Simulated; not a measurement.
# GeNH3 (singlet): correlated methods under varied settings

Aim: run GeNH3 (singlet) at one geometry under a spread of methods and options, and see what each costs and gives.

Method: the settings change from run to run; program: unnamed code, Gaussian basis.

27 further runs of the same task are left out: 12 that didn't finish, 15 set aside as unsound or not needed.

### 1 The system

The geometry is a PBE0/def2-TZVP stationary point (not a proven minimum) of the parent state, kept for this charge and spin. No spin-orbit coupling is included. The filled d shell of Ge may be among the frozen orbitals whatever the setting's name suggests; the logs give the count.

5 atoms, charge 0, spin multiplicity 1.

Atoms are counted from 1 here; the program's logs count them from 0.

Bond lengths: Ge1–N2 1.865 Å, Ge1–H3 1.554 Å, Ge1–H4 1.554 Å, N2–H5 1.023 Å. Angles: N2–Ge1–H3 104.9°, N2–Ge1–H4 104.9°, H3–Ge1–H4 108.3°, Ge1–N2–H5 114.1°.

As a file:

```xyz
5
charge 0, multiplicity 1
Ge   -0.0479    0.0000    0.3043
N     0.1950    0.0000   -1.5446
H     0.7099   -1.2595    0.8071
H     0.7099    1.2595    0.8071
H    -0.6771    0.0000   -2.0801
```

### 2 BCCD(T) on RHF/cc-pVDZ

File in.yaml:

```yaml
crystal:
  periodic: [false, false, false]
  atoms:
    - {symbol: Ge, position_ang: [-0.047913, 0.000000, 0.304305]}
    - {symbol: N, position_ang: [0.195038, 0.000001, -1.544631]}
    - {symbol: H, position_ang: [0.709871, -1.259522, 0.807100]}
    - {symbol: H, position_ang: [0.709872, 1.259520, 0.807101]}
    - {symbol: H, position_ang: [-0.677115, 0.000001, -2.080067]}
basis:
  gaussian: {orbitals: cc-pVDZ}
magnetization: {spin_polarized: false}
correlation: {method: bccd_t, electrons: outside_noble_gas}
scf: {omitted_lower_state_checks: [cluster_reference]}
```

Command:

```sh
dft run in.yaml --threads 1 --pin off --events-out ev --progress --plain --max-ram 2393MiB
```

What it wrote:

```text
Functional definition: HF
  name "HF"
  cite "Fock, Z. Phys. 61, 126 (1930) doi:10.1007/BF01340294"
  parent pbe
  exchange = exact_x
  correlation = 0
these checks for a lower state are left out or cut short: cluster_reference
593 factors; integrals over basis functions are off by at most 1.1e-3 eV
mean field evaluation 1: about -57992.2818 eV, gradient 4.3e1 eV
mean field evaluation 2: about -57992.2837 eV, gradient 4.3e1 eV
mean field evaluation 4: about -57997.5970 eV, gradient 3.6e0 eV
mean field evaluation 8: about -57997.7852 eV, gradient 1.1e-1 eV
mean field evaluation 16: about -57994.8664 eV, gradient 9.8e-1 eV
mean field evaluation 32: about -57997.7847 eV, gradient 2.2e-1 eV
mean field -57997.78518880 eV, -2131.3792933777 hartree, gradient 3.0e-6 eV, S^2 0.000000; 6 other end points of the search recorded, 0 dependent functions left out; unrestricted orbitals would lower it
15 core orbitals not correlated: weight in the atoms' cores, before any rotation towards them, 0.999 or more for the frozen orbitals, at most 0.001 for the correlated occupied ones
reference -57997.78518880 eV, -2131.3792933777 hartree; 6, 6 occupied and 35, 35 virtual orbitals, 593 factors
second order -7.55996680 eV of doubles, -0.00000000 eV of singles
cycle   1  -7.83488442 eV  change   -2.7e-1 eV  update   1.2e-1
cycle   2  -8.22757721 eV  change   -3.9e-1 eV  update   4.6e-2
cycle   3  -8.33962637 eV  change   -1.1e-1 eV  update   3.0e-2
cycle   4  -8.32448641 eV  change    1.5e-2 eV  update   1.2e-2
cycle   5  -8.31174110 eV  change    1.3e-2 eV  update   7.0e-3
cycle   6  -8.31145244 eV  change    2.9e-4 eV  update   2.6e-3
cycle   7  -8.30996163 eV  change    1.5e-3 eV  update   1.1e-3
cycle   8  -8.30966597 eV  change    3.0e-4 eV  update   4.1e-4
cycle   9  -8.30965803 eV  change    7.9e-6 eV  update   1.4e-4
cycle  10  -8.30958031 eV  change    7.8e-5 eV  update   4.7e-5
cycle  11  -8.30959685 eV  change   -1.7e-5 eV  update   1.8e-5
cycle  12  -8.30959556 eV  change    1.3e-6 eV  update   6.1e-6
perturbative correction -0.43739356 eV, -0.0160739170 hartree
Total energy: -58006.53217793 eV, -2131.7007392991 hartree
Checks for a lower state left out: cluster_reference
```

It took 1.6 s on 1 thread of Arm Neoverse V2, shared host.

From the report: correlation -8.7470 eV; largest double amplitude 0.20.

### 3 BCCD/cc-pVDZ

Edit in.yaml of step 2 so:

```diff
@@ -9,5 +9,6 @@
 basis:
-  gaussian: {orbitals: cc-pVDZ}
+  gaussian: {orbitals: cc-pVDZ, point_charges: [{charge: 1.00, position_ang: [5.524, 0.084, 0.953]}]}
 magnetization: {spin_polarized: false}
-correlation: {method: bccd_t, electrons: outside_noble_gas}
-scf: {omitted_lower_state_checks: [cluster_reference]}
+hamiltonian: {xc: {name: B3LYP}}
+correlation: {method: bccd, electrons: valence}
+output: {forces: true}
```

The command is unchanged.

What it wrote:

```text
Functional definition: B3LYP
  name "B3LYP"
  cite "Stephens, Devlin, Chabalowski & Frisch, J. Phys. Chem. 98, 11623 (1994) doi:10.1021/j100096a001"
  cite "Becke, Phys. Rev. A 38, 3098 (1988) doi:10.1103/PhysRevA.38.3098"
  cite "Lee, Yang & Parr, Phys. Rev. B 37, 785 (1988) doi:10.1103/PhysRevB.37.785"
  cite "Vosko, Wilk & Nusair, Can. J. Phys. 58, 1200 (1980) doi:10.1139/p80-159"
  parameter a0 = 0.2
  parameter ax = 0.72
  parameter ac = 0.81
  exchange = (1 - a0 - ax)*slater_x + ax*b88_x + a0*exact_x
  correlation = (1 - ac)*vwn_rpa_c + ac*lyp_c
593 factors; integrals over basis functions are off by at most 1.0e-3 eV
mean field evaluation 1: about -58041.6172 eV, gradient 7.0e1 eV
mean field evaluation 2: about -58041.6630 eV, gradient 6.9e1 eV
mean field evaluation 4: about -58051.2098 eV, gradient 2.6e1 eV
mean field evaluation 8: about -58054.0898 eV, gradient 2.7e-1 eV
mean field evaluation 16: about -58054.0949 eV, gradient 1.1e-4 eV
mean field evaluation 32: about -58014.8072 eV, gradient 6.1e1 eV
mean field -58054.09494504 eV, -2133.4486387515 hartree, gradient 1.8e-6 eV, S^2 0.000000; 3 other end points of the search recorded, 0 dependent functions left out; unrestricted orbitals would lower it
mean field evaluation 64: about -57997.3646 eV, gradient 1.3e1 eV
unrestricted determinant -57999.83166942 eV, -2131.4545001532 hartree, S^2 1.0109
10 core orbitals not correlated: weight in the atoms' cores, before any rotation towards them, 1.000 or more for the frozen orbitals, at most 0.000 for the correlated occupied ones
reference -57997.25254189 eV, -2131.3597189649 hartree; 11, 11 occupied and 35, 35 virtual orbitals, 593 factors
second order -8.96806898 eV of doubles, -0.49280470 eV of singles
cycle   1  -8.83605445 eV  change    6.1e-1 eV  update   1.4e-1
cycle   2  -9.25036005 eV  change   -4.1e-1 eV  update   6.9e-2
cycle   3  -9.38133524 eV  change   -1.3e-1 eV  update   2.7e-2
cycle   4  -9.43363981 eV  change   -5.2e-2 eV  update   1.4e-2
cycle   5  -9.43115491 eV  change    2.5e-3 eV  update   4.6e-3
cycle   6  -9.43194317 eV  change   -7.9e-4 eV  update   1.9e-3
cycle   7  -9.43069037 eV  change    1.3e-3 eV  update   7.7e-4
cycle   8  -9.43063822 eV  change    5.2e-5 eV  update   3.2e-4
cycle   9  -9.43080890 eV  change   -1.7e-4 eV  update   1.4e-4
cycle  10  -9.43074845 eV  change    6.0e-5 eV  update   7.0e-5
cycle  11  -9.43077444 eV  change   -2.6e-5 eV  update   6.1e-5
cycle  12  -9.43077847 eV  change   -4.0e-6 eV  update   5.8e-5
cycle  13  -9.43078192 eV  change   -3.5e-6 eV  update   5.6e-5
cycle  14  -9.43082808 eV  change   -4.6e-5 eV  update   5.2e-5
cycle  15  -9.43080773 eV  change    2.0e-5 eV  update   4.0e-5
cycle  16  -9.43078120 eV  change    2.7e-5 eV  update   1.8e-5
cycle  17  -9.43078371 eV  change   -2.5e-6 eV  update   6.2e-6
cycle  18  -9.43077892 eV  change    4.8e-6 eV  update   2.9e-6
cycle  19  -9.43077838 eV  change    5.4e-7 eV  update   1.1e-6
cycle  20  -9.43077846 eV  change   -7.4e-8 eV  update   5.3e-7
cycle  21  -9.43077779 eV  change    6.6e-7 eV  update   3.0e-7
the calculation of the forces begins
Total energy: -58006.68331969 eV, -2131.7062936564 hartree
Atom 0 at    -0.047913     0.000000     0.304305 Å, force     2.465201    -0.009706    -3.772643 eV/Å
Atom 1 at     0.195038     0.000001    -1.544631 Å, force    -2.087534     0.025191     3.279433 eV/Å
Atom 2 at     0.709871    -1.259522     0.807100 Å, force    -0.378986    -0.058963     0.814703 eV/Å
Atom 3 at     0.709872     1.259520     0.807101 Å, force    -0.362106     0.060988     0.814027 eV/Å
Atom 4 at    -0.677115     0.000001    -2.080067 Å, force     0.398447    -0.017454    -1.098251 eV/Å
Dipole moment:    -0.503474    -0.004972     0.356103 e Å
```

Run time: 7.5 s. Hardware: 1 thread of Arm Neoverse V2, shared host.

From the report: correlation -9.4308 eV; largest double amplitude 0.20.

### 4 MP2 on UHF/def2-SVP

Edit in.yaml of step 3 so:

```diff
@@ -9,6 +9,4 @@
 basis:
-  gaussian: {orbitals: cc-pVDZ, point_charges: [{charge: 1.00, position_ang: [5.524, 0.084, 0.953]}]}
-magnetization: {spin_polarized: false}
-hamiltonian: {xc: {name: B3LYP}}
-correlation: {method: bccd, electrons: valence}
-output: {forces: true}
+  gaussian: {orbitals: def2-SVP}
+magnetization: {spin_polarized: true, initial_magnetization: 0}
+correlation: {method: mp2, electrons: valence}
```

Launched as before.

What it wrote:

```text
Functional definition: HF
  name "HF"
  cite "Fock, Z. Phys. 61, 126 (1930) doi:10.1007/BF01340294"
  parent pbe
  exchange = exact_x
  correlation = 0
610 factors; integrals over basis functions are off by at most 1.3e-3 eV
mean field evaluation 1: about -57984.5122 eV, gradient 3.1e1 eV
mean field evaluation 2: about -57984.5129 eV, gradient 3.1e1 eV
mean field evaluation 4: about -57989.9746 eV, gradient 2.6e0 eV
mean field evaluation 8: about -57990.1596 eV, gradient 1.2e-1 eV
mean field evaluation 16: about -57990.1596 eV, gradient 1.2e-3 eV
mean field evaluation 32: about -57992.0713 eV, gradient 5.9e-2 eV
mean field evaluation 64: about -57992.0625 eV, gradient 1.0e0 eV
mean field evaluation 96: about -57990.1596 eV, gradient 7.0e-6 eV
mean field -57992.07135226 eV, -2131.1693137578 hartree, gradient 1.2e-6 eV, S^2 1.010559; 8 other end points of the search recorded, 0 dependent functions left out
10 core orbitals not correlated: weight in the atoms' cores, before any rotation towards them, 1.000 or more for the frozen orbitals, at most 0.000 for the correlated occupied ones
reference -57992.07135226 eV, -2131.1693137578 hartree; 11, 11 occupied and 40, 40 virtual orbitals, 610 factors
second order -9.53920422 eV of doubles, -0.00000000 eV of singles
Total energy: -58001.61055649 eV, -2131.5198730472 hartree
```

Wall time 2.8 s (1 thread of Arm Neoverse V2, shared host).

From the report: ⟨S²⟩ of the determinant 1.011 (pure singlet: 0.00). The determinant is far from a pure spin state, so its energy mixes those of several spin states (harmless only where they are near-degenerate, as at dissociation).

### 5 BCCD on UHF/def2-mTZVP

Edit in.yaml of step 4 so:

```diff
@@ -9,4 +9,5 @@
 basis:
-  gaussian: {orbitals: def2-SVP}
+  gaussian: {orbitals: def2-mTZVP}
 magnetization: {spin_polarized: true, initial_magnetization: 0}
-correlation: {method: mp2, electrons: valence}
+correlation: {method: bccd, electrons: outside_noble_gas}
+output: {forces: true}
```

The command is unchanged.

What it wrote:

```text
Functional definition: HF
  name "HF"
  cite "Fock, Z. Phys. 61, 126 (1930) doi:10.1007/BF01340294"
  parent pbe
  exchange = exact_x
  correlation = 0
602 factors; integrals over basis functions are off by at most 1.1e-3 eV
mean field evaluation 1: about -57992.8263 eV, gradient 3.4e1 eV
mean field evaluation 2: about -57992.8270 eV, gradient 3.4e1 eV
mean field evaluation 4: about -57998.7275 eV, gradient 2.8e0 eV
mean field evaluation 8: about -57998.9198 eV, gradient 1.3e-1 eV
mean field evaluation 16: about -57998.9200 eV, gradient 1.3e-3 eV
mean field evaluation 32: about -58000.4862 eV, gradient 7.3e0 eV
mean field evaluation 64: about -57998.8989 eV, gradient 9.6e-1 eV
mean field evaluation 96: about -57996.7751 eV, gradient 6.9e0 eV
mean field evaluation 128: about -57999.8749 eV, gradient 1.5e0 eV
mean field evaluation 160: about -57999.7556 eV, gradient 1.8e0 eV
mean field evaluation 192: about -57996.0078 eV, gradient 6.5e0 eV
mean field evaluation 224: about -57999.9269 eV, gradient 1.9e-2 eV
mean field evaluation 256: about -57997.5825 eV, gradient 5.0e0 eV
mean field evaluation 288: about -57994.0624 eV, gradient 5.5e0 eV
mean field evaluation 320: about -57993.7259 eV, gradient 5.0e0 eV
mean field evaluation 352: about -57993.1760 eV, gradient 2.1e0 eV
mean field evaluation 384: about -57994.2673 eV, gradient 2.5e0 eV
mean field evaluation 416: about -57991.8727 eV, gradient 3.7e-3 eV
mean field evaluation 448: about -57994.4062 eV, gradient 2.3e-1 eV
mean field evaluation 480: about -57995.9416 eV, gradient 2.6e-1 eV
mean field evaluation 512: about -57992.4250 eV, gradient 2.4e-3 eV
mean field evaluation 544: about -57992.4250 eV, gradient 1.4e-3 eV
mean field evaluation 576: about -58000.8067 eV, gradient 5.9e-4 eV
mean field evaluation 608: about -57995.5769 eV, gradient 4.7e0 eV
mean field evaluation 640: about -57991.1724 eV, gradient 6.9e0 eV
mean field evaluation 672: about -57996.3081 eV, gradient 3.6e-1 eV
mean field evaluation 704: about -57995.3373 eV, gradient 1.4e-1 eV
mean field evaluation 736: about -57995.6201 eV, gradient 9.7e0 eV
mean field evaluation 768: about -57999.9269 eV, gradient 2.1e-2 eV
mean field evaluation 800: about -57993.2763 eV, gradient 7.4e0 eV
mean field -58000.80669638 eV, -2131.4903317332 hartree, gradient 1.6e-6 eV, S^2 1.011025; 9 other end points of the search recorded, 0 dependent functions left out
determinant -58000.80669638 eV, -2131.4903317332 hartree, with singles and doubles -58007.39863569 eV, -2131.7325810346 hartree
determinant -57999.92688015 eV, -2131.4579990832 hartree, with singles and doubles -58006.90977109 eV, -2131.7146155919 hartree
determinant -57998.92001688 eV, -2131.4209975404 hartree, with singles and doubles -58007.04908548 eV, -2131.7197353013 hartree
determinant -58000.80669638 eV, -2131.4903317332 hartree, with singles and doubles -58007.40323653 eV, -2131.7327501125 hartree
determinant -57999.92688015 eV, -2131.4579990832 hartree, with singles and doubles -58007.00577899 eV, -2131.7181438174 hartree
determinant -57998.92001688 eV, -2131.4209975404 hartree, with singles and doubles -58007.03812993 eV, -2131.7193326924 hartree
15 core orbitals not correlated: weight in the atoms' cores, before any rotation towards them, 0.997 or more for the frozen orbitals, at most 0.002 for the correlated occupied ones
reference -58000.80669638 eV, -2131.4903317332 hartree; 6, 6 occupied and 43, 43 virtual orbitals, 602 factors
second order -5.72429031 eV of doubles, -0.00000000 eV of singles
cycle   1  -6.57889695 eV  change    1.8e-2 eV  update   6.7e-3
cycle   2  -6.58065327 eV  change   -1.8e-3 eV  update   1.6e-3
cycle   3  -6.57971052 eV  change    9.4e-4 eV  update   8.5e-4
cycle   4  -6.57943506 eV  change    2.8e-4 eV  update   4.6e-4
cycle   5  -6.57967755 eV  change   -2.4e-4 eV  update   2.3e-4
cycle   6  -6.57969572 eV  change   -1.8e-5 eV  update   1.1e-4
cycle   7  -6.57970079 eV  change   -5.1e-6 eV  update   4.9e-5
cycle   8  -6.57970362 eV  change   -2.8e-6 eV  update   2.6e-5
cycle   9  -6.57971064 eV  change   -7.0e-6 eV  update   1.7e-5
cycle  10  -6.57971503 eV  change   -4.4e-6 eV  update   1.3e-5
cycle  11  -6.57972289 eV  change   -7.9e-6 eV  update   9.4e-6
cycle  12  -6.57972353 eV  change   -6.4e-7 eV  update   5.1e-6
cycle  13  -6.57972391 eV  change   -3.8e-7 eV  update   2.0e-6
cycle  14  -6.57972373 eV  change    1.8e-7 eV  update   8.6e-7
cycle  15  -6.57972360 eV  change    1.2e-7 eV  update   4.2e-7
WARN: the results are in doubt because among natural orbitals full CI differs from the method by +0.104 eV
the calculation of the forces begins
Total energy: -58007.38641998 eV, -2131.7321321157 hartree
Atom 0 at    -0.047913     0.000000     0.304305 Å, force     0.065629    -0.000000     0.347911 eV/Å
Atom 1 at     0.195038     0.000001    -1.544631 Å, force     0.179344     0.000000    -0.327080 eV/Å
Atom 2 at     0.709871    -1.259522     0.807100 Å, force    -0.021692    -0.140632     0.069796 eV/Å
Atom 3 at     0.709872     1.259520     0.807101 Å, force    -0.021692     0.140632     0.069796 eV/Å
Atom 4 at    -0.677115     0.000001    -2.080067 Å, force    -0.201589     0.000000    -0.160423 eV/Å
Dipole moment:    -0.363699     0.000000     0.106626 e Å
In doubt: among natural orbitals full CI differs from the method by +0.104 eV
```

It took 24 s on 1 thread of Arm Neoverse V2, shared host.

From the report: ⟨S²⟩ of the determinant 1.011 (pure singlet: 0.00); correlation -6.5797 eV; largest double amplitude 0.03. The determinant is far from a pure spin state, so its energy mixes those of several spin states (harmless only where they are near-degenerate, as at dissociation). Mind the lines of doubt at the end of the log.

### 6 CASSCF(8,5)/cc-pVDZ

Edit in.yaml of step 5 so:

```diff
@@ -9,5 +9,4 @@
 basis:
-  gaussian: {orbitals: def2-mTZVP}
-magnetization: {spin_polarized: true, initial_magnetization: 0}
-correlation: {method: bccd, electrons: outside_noble_gas}
+  gaussian: {orbitals: cc-pVDZ}
+correlation: {active_space: {window: {electrons: 8, orbitals: 5}}}
 output: {forces: true}
```

Same command.

What it wrote:

```text
Functional definition: HF
  name "HF"
  cite "Fock, Z. Phys. 61, 126 (1930) doi:10.1007/BF01340294"
  parent pbe
  exchange = exact_x
  correlation = 0
593 factors; integrals over basis functions are off by at most 1.1e-3 eV
mean field evaluation 1: about -57992.2818 eV, gradient 4.3e1 eV
mean field evaluation 2: about -57992.2837 eV, gradient 4.3e1 eV
mean field evaluation 4: about -57997.5970 eV, gradient 3.6e0 eV
mean field evaluation 8: about -57997.7852 eV, gradient 1.1e-1 eV
mean field evaluation 16: about -57994.8664 eV, gradient 9.8e-1 eV
mean field evaluation 32: about -57997.7847 eV, gradient 2.2e-1 eV
mean field -57997.78518880 eV, -2131.3792933777 hartree, gradient 3.0e-6 eV, S^2 0.000000; 6 other end points of the search recorded, 0 dependent functions left out
reference -57997.78518880 eV, -2131.3792933777 hartree; 21, 21 occupied and 35, 35 virtual orbitals, 593 factors
state -57999.47459928 eV, -2131.4413780675 hartree
the calculation of the forces begins
WARN: the results are in doubt because the forces break the atoms' symmetry
Total energy: -57999.47459928 eV, -2131.4413780675 hartree
Atom 0 at    -0.047913     0.000000     0.304305 Å, force     0.580413     0.000579     0.366719 eV/Å
Atom 1 at     0.195038     0.000001    -1.544631 Å, force    -0.342967    -0.003810    -0.598510 eV/Å
Atom 2 at     0.709871    -1.259522     0.807100 Å, force    -0.259547     0.112322    -0.004772 eV/Å
Atom 3 at     0.709872     1.259520     0.807101 Å, force    -0.261610    -0.112062    -0.004697 eV/Å
Atom 4 at    -0.677115     0.000001    -2.080067 Å, force     0.283712     0.002970     0.241260 eV/Å
Dipole moment:    -0.384891     0.000406     0.108949 e Å
In doubt: the forces break the atoms' symmetry
```

Run time: 23 s. Hardware: 1 thread of Arm Neoverse V2, shared host.

From the report: 25 determinants; active occupations 2.00, 2.00, 2.00, 1.00, 1.00. The program marks this result as in doubt; its last lines say why.

### 7 BCCD on RHF/STO-3G

Edit in.yaml of step 6 so:

```diff
@@ -9,4 +9,5 @@
 basis:
-  gaussian: {orbitals: cc-pVDZ}
-correlation: {active_space: {window: {electrons: 8, orbitals: 5}}}
-output: {forces: true}
+  gaussian: {orbitals: STO-3G}
+magnetization: {spin_polarized: false}
+hamiltonian: {pseudopotentials: {relativity: none}}
+correlation: {method: bccd, electrons: outside_noble_gas, diis_vectors: 4}
```

The command is unchanged.

What it wrote:

```text
Functional definition: HF
  name "HF"
  cite "Fock, Z. Phys. 61, 126 (1930) doi:10.1007/BF01340294"
  parent pbe
  exchange = exact_x
  correlation = 0
285 factors; integrals over basis functions are off by at most 2.8e-5 eV
mean field evaluation 1: about -57329.9691 eV, gradient 3.4e1 eV
mean field evaluation 2: about -57329.9942 eV, gradient 3.4e1 eV
mean field evaluation 4: about -57335.6797 eV, gradient 5.0e0 eV
mean field evaluation 8: about -57335.9134 eV, gradient 1.9e-4 eV
mean field evaluation 16: about -57335.6469 eV, gradient 5.0e0 eV
mean field evaluation 32: about -57335.6615 eV, gradient 4.8e0 eV
mean field evaluation 64: about -57333.0434 eV, gradient 2.1e-2 eV
mean field evaluation 96: about -57335.9117 eV, gradient 1.8e-2 eV
mean field -57335.91091099 eV, -2107.0558623026 hartree, gradient 1.1e-6 eV, S^2 0.000000; 6 other end points of the search recorded, 0 dependent functions left out; unrestricted orbitals would lower it
mean field evaluation 128: about -57327.2890 eV, gradient 3.3e1 eV
mean field evaluation 160: about -57338.5712 eV, gradient 2.4e-2 eV
mean field evaluation 192: about -57335.9109 eV, gradient 2.8e-3 eV
mean field evaluation 224: about -57335.0728 eV, gradient 2.5e0 eV
determinant -57335.91091099 eV, -2107.0558623026 hartree, with singles and doubles -57339.92838832 eV, -2107.2035018713 hartree
determinant -57333.04267462 eV, -2106.9504565600 hartree, with singles and doubles -57335.93151103 eV, -2107.0566193402 hartree
unrestricted determinant -57338.57124202 eV, -2107.1536276647 hartree, S^2 1.0114
15 core orbitals not correlated, not the lowest: weight in the atoms' cores, before any rotation towards them, 0.934 or more for the frozen orbitals, at most 0.082 for the correlated occupied ones
reference -57335.91091099 eV, -2107.0558623026 hartree; 6, 6 occupied and 5, 5 virtual orbitals, 285 factors
second order -2.82382096 eV of doubles, -0.00000000 eV of singles
cycle   1  -3.97997929 eV  change    3.7e-2 eV  update   1.8e-2
cycle   2  -3.99325994 eV  change   -1.3e-2 eV  update   8.4e-3
cycle   3  -3.99174707 eV  change    1.5e-3 eV  update   2.7e-3
cycle   4  -3.98954773 eV  change    2.2e-3 eV  update   1.1e-3
cycle   5  -3.98968767 eV  change   -1.4e-4 eV  update   4.2e-4
cycle   6  -3.98976159 eV  change   -7.4e-5 eV  update   1.8e-4
cycle   7  -3.98984703 eV  change   -8.5e-5 eV  update   8.1e-5
cycle   8  -3.98988028 eV  change   -3.3e-5 eV  update   3.4e-5
cycle   9  -3.98987892 eV  change    1.4e-6 eV  update   1.4e-5
WARN: the results are in doubt because among natural orbitals full CI differs from the method by -0.081 eV
Total energy: -57339.90078991 eV, -2107.2024876485 hartree
In doubt: among natural orbitals full CI differs from the method by -0.081 eV
```

Run time: 1 s. Hardware: 1 thread of Arm Neoverse V2, shared host.

From the report: correlation -3.9899 eV; largest double amplitude 0.33. Mind the lines of doubt at the end of the log.

[end of part 1 of 2]
